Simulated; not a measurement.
# CoMo (P-6m2): notebook, part 2 of 3

### 4 Single point, PBEsol, collinear spin, ferromagnetic start

input.yaml

```yaml
crystal:
  lattice:
    - [2.6949279053, 0.0, 0.0]
    - [-1.3474639526, 2.3338760273, 0.0]
    - [0.0, 0.0, 4.183618]
  atoms:
    - { symbol: Mo, position: [0.3333333333, 0.6666666667, 0.0], spin: 0.5 }
    - { symbol: Co, position: [0.6666666667, 0.3333333333, 0.5], spin: 1.0 }
hamiltonian:
  xc: pbesol
  pseudopotentials: { kind: paw }
magnetization:
  spin_polarized: true
  initial_magnetization: 1.5
  spin_locking: { lock_magnetization: hard }
kpoints:
  mp_grid: { grid: [9, 9, 6] }
scf:
  occupations: { method: fermi_dirac, width: 0.05 }
  lower_state_search: "off"
output:
  forces: true
  stress: true
  eigenvalues: true
  write_density: true
  write_potential: true
  elf: true
  volumetric_format: npy
```

Potentials or basis: built-in PAW.

Run with:

```
dft run input.yaml --threads 2 --pin off --max-ram 5632MiB --backend cpu --events-out ev --progress --plain --runs-dir out
```

Output:

```text
Warning: output.stress: scf.convergence.dr2_threshold = 1e-7 eV (the SCF's general default) is looser than the 2e-10 eV advised for a printed stress (1e-10 eV for each atom of the cell: 2). What an SCF threshold leaves in a stress goes as its square root, and in the free energy as the threshold itself, and one threshold admits the most on a small cell: of the crystals measured, under no hybrid functional and no lock of the moments, on runs that ended without the residual-converged pass, on stresses that held no estimate of that error, the worst erred by over 100 MPa in a component at 1e-7 eV an atom and by under 5 at 1e-10. Set scf.convergence.dr2_threshold to 2e-10 eV or tighter. The threshold is an SCF's pass mark: one that does not reach it within its budget of iterations ends unconverged, or closes short of it on a stop that the run arms, and scf.convergence.dr2_threshold's page says what that costs each kind of run
Warning: RAYON_NUM_THREADS=2 ignored (pool sized by the plan → 2); use --threads N
Engine: dft, aarch64-unknown-linux-gnu
Pseudopotentials: kind: paw
Pseudopotential: Mo, paw, valence charge 14, recommended cutoff 420 eV (normal), Mo.paw
Pseudopotential: Co, paw, valence charge 17, recommended cutoff 420 eV (normal), Co.paw
Functional definition: PBEsol
  exchange = pbesol_x
  correlation = pbesol_c
Crystal: 2 atoms, lattice volume = 26.313 Å³
Basis set: ecut = 420 eV, 535 PW (Γ), exchange–correlation on 40×40×60 points (8 copies of the dense FFT grid, shifted against one another)
Bands: 21, of which v1, the nominal top of the filled ones, is band 16 counted from 1 (15 counted from 0)
Symmetry: 12 space group operations
Space group: P-6m2 (ITA 187), of the structure as read, at distance tolerance 3.0e-5 Å
Magnetic group: BNS 187.209 (UNI 1439), of the structure as read, at distance tolerance 3.0e-5 Å
k-points: 48 of 486 (time reversal used)
Non-local potential: Mo, projectors of the file, l = 0: 3, l = 1: 2, l = 2: 2, l = 3: 1
Non-local potential: Co, projectors of the file, l = 0: 3, l = 1: 2, l = 2: 3, l = 3: 1
PAW form: soft (Blöchl's): semilocal exchange-correlation on the pseudo side does not see the compensation charge
PAW frozen core: Mo, regenerated for the run's functional, and the local potential with it (the file was generated under x = pbe(κ = 0.804, μ = 0.2195149727645171), c = pbe(β = 0.06672455060314922))
PAW frozen core: Co, regenerated for the run's functional, and the local potential with it (the file was generated under x = pbe(κ = 0.804, μ = 0.2195149727645171), c = pbe(β = 0.06672455060314922))
PAW one-centre angular grid: Mo, 590 points (default); XC on 64 Gauss nodes
PAW one-centre angular grid: Co, 590 points (default); XC on 64 Gauss nodes
Initial density: superposition of atomic densities (chi_scale 0.1, normalization cell)
Starting moments: Σ|m| = 1.5 μB on 2 of 2 sites
Initial wavefunctions: pseudopotential atomic-orbital guess
Functional: x = pbesol(κ = 0.804, μ = 0.12345679012345678), c = pbesol(β = 0.046)
SCF iter   1: F=—  HF=-9992.068952 eV  |F-HF|=—  |Δ(HF+E_count)|=         —  Δρ=1.39e-1 (↑1.03e-1 ↓1.39e-1)  dr2=2.25e1  dr2_m=1.53e-1  M=1.500 μB ∫|m|=1.500 μB  β_m=0.30  ethr=3.10e-3  ⟨swp⟩=4.7  Hψ=7933  notcnv=0
preconditioner: auto → none  [metal: Δε(μ)=0.005 eV  Ē_g=7.964 eV  σ=0.050 eV  W_gap=0.02  n_scr=8 (ndim 8)  ℏωp=28.0 eV  f_vac=0.000  D(μ)=1.75/eV (n_scr^D=22)  sad-step TF]
SCF iter   2: F=—  HF=-9991.029659 eV  |F-HF|=—  |Δ(HF+E_count)|=    1.04e0  Δρ=1.45e-1 (↑9.81e-2 ↓1.45e-1)  dr2=8.84e0  dr2_m=2.16e-1  M=1.500 μB ∫|m|=1.501 μB  β_m=0.22  ethr=3.10e-3  ⟨swp⟩=3.0  Hψ=5034  notcnv=0  defer=41
SCF iter   3: F=—  HF=-9990.089814 eV  |F-HF|=—  |Δ(HF+E_count)|=   9.40e-1  Δρ=6.48e-2 (↑3.02e-2 ↓6.48e-2)  dr2=1.12e0  dr2_m=1.55e-1  M=1.500 μB ∫|m|=1.501 μB  β_m=0.34  ethr=3.10e-3  ⟨swp⟩=2.2  Hψ=3954  notcnv=0  defer=37
SCF iter   4: F=—  HF=-9989.927515 eV  |F-HF|=—  |Δ(HF+E_count)|=   1.62e-1  Δρ=2.44e-2 (↑1.38e-2 ↓2.44e-2)  dr2=5.99e-2  dr2_m=7.43e-2  M=1.500 μB ∫|m|=1.503 μB  β_m=0.53  ethr=3.10e-3  ⟨swp⟩=2.2  Hψ=3439  notcnv=0  defer=37
SCF iter   5: F=—  HF=-9989.942911 eV  |F-HF|=—  |Δ(HF+E_count)|=   1.54e-2  Δρ=2.11e-2 (↑2.02e-3 ↓2.11e-2)  dr2=1.23e-1  dr2_m=2.57e-2  M=1.500 μB ∫|m|=1.510 μB  β_m=0.57  ethr=1.93e-4  ⟨swp⟩=2.0  Hψ=2941  notcnv=0  defer=37
SCF iter   6: F=—  HF=-9989.941595 eV  |F-HF|=—  |Δ(HF+E_count)|=   1.32e-3  Δρ=8.38e-3 (↑8.38e-3 ↓3.40e-3)  dr2=2.76e-2  dr2_m=1.74e-3  M=1.500 μB ∫|m|=1.517 μB  β_m=0.79  ethr=1.93e-4  ⟨swp⟩=2.0  Hψ=2793  notcnv=0  defer=37
SCF iter   7: F=—  HF=-9989.942794 eV  |F-HF|=—  |Δ(HF+E_count)|=   1.20e-3  Δρ=4.63e-3 (↑3.51e-3 ↓4.63e-3)  dr2=1.70e-2  dr2_m=3.59e-4  M=1.500 μB ∫|m|=1.525 μB  β_m=0.63  ethr=8.89e-5  ⟨swp⟩=2.0  Hψ=2769  notcnv=0  defer=36
SCF iter   8: F=—  HF=-9989.941725 eV  |F-HF|=—  |Δ(HF+E_count)|=   1.07e-3  Δρ=2.43e-3 (↑2.15e-3 ↓2.43e-3)  dr2=5.34e-3  dr2_m=1.29e-4  M=1.500 μB ∫|m|=1.524 μB  β_m=0.81  ethr=5.48e-5  ⟨swp⟩=1.0  Hψ=2044  notcnv=0  defer=36
SCF iter   9: F=—  HF=-9989.941327 eV  |F-HF|=—  |Δ(HF+E_count)|=   3.98e-4  Δρ=8.12e-4 (↑7.91e-4 ↓8.12e-4)  dr2=5.30e-4  dr2_m=2.96e-5  M=1.500 μB ∫|m|=1.523 μB  β_m=0.91  ethr=1.72e-5  ⟨swp⟩=1.0  Hψ=1989  notcnv=0  defer=36
SCF iter  10: F=—  HF=-9989.941283 eV  |F-HF|=—  |Δ(HF+E_count)|=   4.32e-5  Δρ=1.30e-4 (↑2.50e-5 ↓1.30e-4)  dr2=2.06e-6  dr2_m=9.27e-7  M=1.500 μB ∫|m|=1.523 μB  β_m=0.88  ethr=1.71e-6  ⟨swp⟩=1.1  Hψ=1995  notcnv=0  defer=36
SCF iter  11: F=—  HF=-9989.941292 eV  |F-HF|=—  |Δ(HF+E_count)|=   8.06e-6  Δρ=3.16e-5 (↑1.06e-5 ↓3.16e-5)  dr2=4.19e-7  dr2_m=3.91e-8  M=1.500 μB ∫|m|=1.523 μB  β_m=0.86  ethr=6.65e-9  ⟨swp⟩=2.1  Hψ=3093  notcnv=0  defer=36
SCF iter  12: F=—  HF=-9989.941292 eV  |F-HF|=—  |Δ(HF+E_count)|=   6.92e-9  Δρ=1.59e-5 (↑8.12e-6 ↓1.59e-5)  dr2=2.41e-7  dr2_m=4.07e-9  M=1.500 μB ∫|m|=1.523 μB  β_m=0.64  ethr=3.23e-10  ⟨swp⟩=9.2  Hψ=11474  notcnv=0
iter 13 met the thresholds in force, and the SCF goes on: an eigenvalue changes by 1.57 meV, over its tolerance of 0.50 meV (output.eigenvalues, Limitations)
SCF iter  13: F=-9989.941291 eV  HF=-9989.941291 eV  |F-HF|=7.40e-8  |Δ(HF+E_count)|=   1.49e-8  Δρ=1.07e-5 (↑6.49e-6 ↓1.07e-5)  dr2=8.09e-8  dr2_m=1.08e-9  M=1.500 μB ∫|m|=1.523 μB  β_m=0.58  ethr=3.23e-10  ⟨swp⟩=5.9  Hψ=10873  notcnv=0
SCF iter  14: F=-9989.941291 eV  HF=-9989.941291 eV  |F-HF|=2.20e-10  |Δ(HF+E_count)|=   4.79e-9  Δρ=8.32e-7 (↑2.95e-7 ↓8.32e-7)  dr2=2.82e-10  dr2_m=4.21e-11  M=1.500 μB ∫|m|=1.523 μB  ethr=2.61e-10  ⟨swp⟩=5.2  Hψ=9631  notcnv=0
SCF 1 converged in 14 iterations: F = -9989.941291 eV  dr2 = 2.82e-10
SCF converged after 14 iterations
Stability checked in part: among states of this total moment the steps that led to this state did not find it unstable. No probe was made; neither looks for a lower state of another moment (fixed_total_moment; see scf.lower_state_search)
an eigenvalue changed by more than its tolerance at an iteration that met the thresholds in force, so the SCF went on 1 time: the last check found none over its tolerance
Magnetization: 1.5000 μB (16.2500 up, 14.7500 down)
Absolute magnetization: 1.5228 μB (∫|ρ↑−ρ↓|, with the PAW one-centre terms)
Spin contamination: 0.0310 ħ² per cell (⟨S²⟩ above its minimum at these occupations)
Per-site moments (μB) at R_I (Å): [(0.22097310408577645, 1.0753949918523074), (1.2149190992366155, 1.0753949918523074)]
Free energy (F): -9989.941291 eV
Harris-Foulkes:  -9989.941291 eV  (|F-HF|=2.20e-10)
Internal energy: -9989.924926 eV  (E = F + TS)
E sigma→0 (E₀):  -9989.933109 eV
Entropy (-TS):   -0.016365 eV (-8.183 meV/atom)
Fermi energy:    19.921997 (↑ 20.175761, ↓ 19.668233) eV
--- Per-component energies (eV) ---
  E_band       = -287.391780
  E_kinetic    = 896.781590
  E_local      = -3827.756450  (includes V_loc(G=0)·N_el)
  E_nonlocal   = 600.672334
  E_hartree    = 1554.317785
  E_xc         = -340.492519
  E_vxc        = -433.441671  (∫ρ·V_xc dr)
  E_paw        = -4626.407384  (= ΣΔE_a)
  E_vpaw       = -632.283854  (= ΣTr[D̂ρ^β])
  E_aug_tail   = 0.000105  (compensation charges beyond the density's cutoff)
  E_ewald      = -4247.438106
  E_core_change = 0.397719  (= ΣΔE_core)
  E_smearing   = -0.016365  (= −TS)
  E_closure    = -0.000000  (closes the sum)
  Σ components = -9989.941291   (vs F -9989.941291, Δ=0.00e0)
--- Forces (eV/Å), atoms counted from 1 ---
  atom   1  Mo    -0.00000000    -0.00000000     0.00000000
  atom   2  Co     0.00000000     0.00000000     0.00000000
  max |Σ_I F_I| component: 3.99e-17 eV/Å
--- Stress (GPa, compression-positive) ---
       -5.895783       0.000000       0.000000
        0.000000      -5.895783       0.000000
        0.000000       0.000000       0.846773
  P = ⅓ Tr σ = -3.6483 GPa (-36.483 kbar)
--- Band table (eV; the first three rows and the last of 96) ---
  k-point 0 ↑: bands = ["-75.4787", "-40.9117", "-38.8770", "-38.8770", "-38.7771", "-15.0521", "-14.1741", "-14.1741", "11.9539", "14.8340", "17.6447", "17.6447", "18.1443", "18.3761", "18.3761", "19.2671", "19.2671", "21.1660", "22.6780", "22.6780", "29.9175"]
  k-point 1 ↑: bands = ["-75.4787", "-40.9147", "-38.8770", "-38.8770", "-38.7730", "-15.0603", "-14.1742", "-14.1742", "12.2714", "14.8750", "17.5937", "17.5937", "18.0080", "18.2655", "18.2655", "19.4639", "19.4639", "20.3478", "22.6732", "22.6732", "30.8512"]
  k-point 2 ↑: bands = ["-75.4786", "-40.9208", "-38.8769", "-38.8769", "-38.7650", "-15.0767", "-14.1742", "-14.1742", "13.1391", "14.8342", "17.5329", "17.5329", "17.6800", "18.0554", "18.0554", "18.9053", "19.8269", "19.8269", "22.6395", "22.6395", "32.4058"]
  k-point 47 ↓: bands = ["-74.0509", "-40.4512", "-37.5930", "-37.4662", "-37.4644", "-15.0737", "-15.0679", "-14.6437", "16.3548", "16.6614", "17.4002", "17.6452", "18.4146", "18.6115", "19.9355", "19.9598", "20.9675", "22.6689", "25.3932", "28.4899", "29.8441"]
```

rho_z.tsv:

```text
# z_ang	rho[e/angstrom^3]	rho_spin[e/angstrom^3]
# format = dft-planar-average/11
# lattice	2.694927905	-0.000000000	0.000000000
# lattice	-1.347463953	2.333876027	0.000000000
# lattice	0.000000000	0.000000000	4.183618000
# sites	2
# site	42	0.000000000	1.555917352	0.000000000
# site	27	1.347463953	0.777958676	2.091809000
0.000000	1.806043e0	4.478535e-2
0.139454	1.738982e0	4.156417e-2
0.278908	1.538828e0	3.359239e-2
0.418362	1.232527e0	2.510109e-2
0.557816	8.942064e-1	1.783840e-2
0.697270	6.115733e-1	1.216717e-2
[... 22 lines left out ...]
3.904710	1.538828e0	3.359239e-2
4.044164	1.738982e0	4.156417e-2
```

Wall time 5.3 s (2 threads of Arm Neoverse V2, shared host); peak memory 0.34 GiB.

What came out:

| Item | Value |
| --- | --- |
| Free energy | -9989.9413 eV |
| Pressure | -3.6 GPa |
| Net moment | 1.50 μB per cell |
| Absolute moment | 1.52 μB per cell |
| Site moments | Mo +0.22; Co +1.21 μB |

Caveat: the total moment is fixed, so each spin has its own Fermi level; the PAW data sets come from PBE, with cores solved anew for the run's functional, which leaves a small shift of forces and pressure; the thresholds are loose for stress.

(Continued in part 3 of 3.)
